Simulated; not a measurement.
Crystal: HfB.

```
CELL_PARAMETERS angstrom
0.00000 2.31000 2.31000
2.31000 0.00000 2.31000
2.31000 2.31000 0.00000
ATOMIC_POSITIONS crystal
Hf 0.50000 0.50000 0.50000
B 0.00000 0.00000 0.00000
```

Base run:

```yaml
Program: an electronic-structure code
Functional: LDA
Potentials_or_basis: built-in PAW
Cutoff: "420 eV (not typed: the program's choice for these potentials)"
k_mesh: 7 × 7 × 7
Occupations: fermi-dirac, width 0.05 eV
Spin: spin-orbit coupling, no magnetisation
```

Its results: band gap on the k mesh none (metal or under the smearing width); pressure 16.9 GPa.

Q: The run is repeated on the same cell with these changes: functional from LDA to PBE. What comes out?

A: Band gap on the k mesh none (metal or under the smearing width); pressure 28.6 GPa.

PBE binds less tightly than LDA, so the same cell stands under more pressure.

Caveats: so large a pressure means that the cell lies far from this level's equilibrium, or that cutoff or potentials fall short (some runs); the PAW data sets come from PBE, with cores solved anew for the run's functional, which leaves a small shift of forces and pressure (some runs); the pressure on the cell as given is tens of GPa (some runs).

Wall time of the runs with 2 atoms in the input: LDA band structure with spin-orbit coupling, 9.1 s; PBE band structure with spin-orbit coupling, 9.2 s. They ran on 2 threads of Arm Neoverse V2. The times give a sense of scale, and aren't a controlled comparison. The hosts were shared with other jobs. The program was a development build.
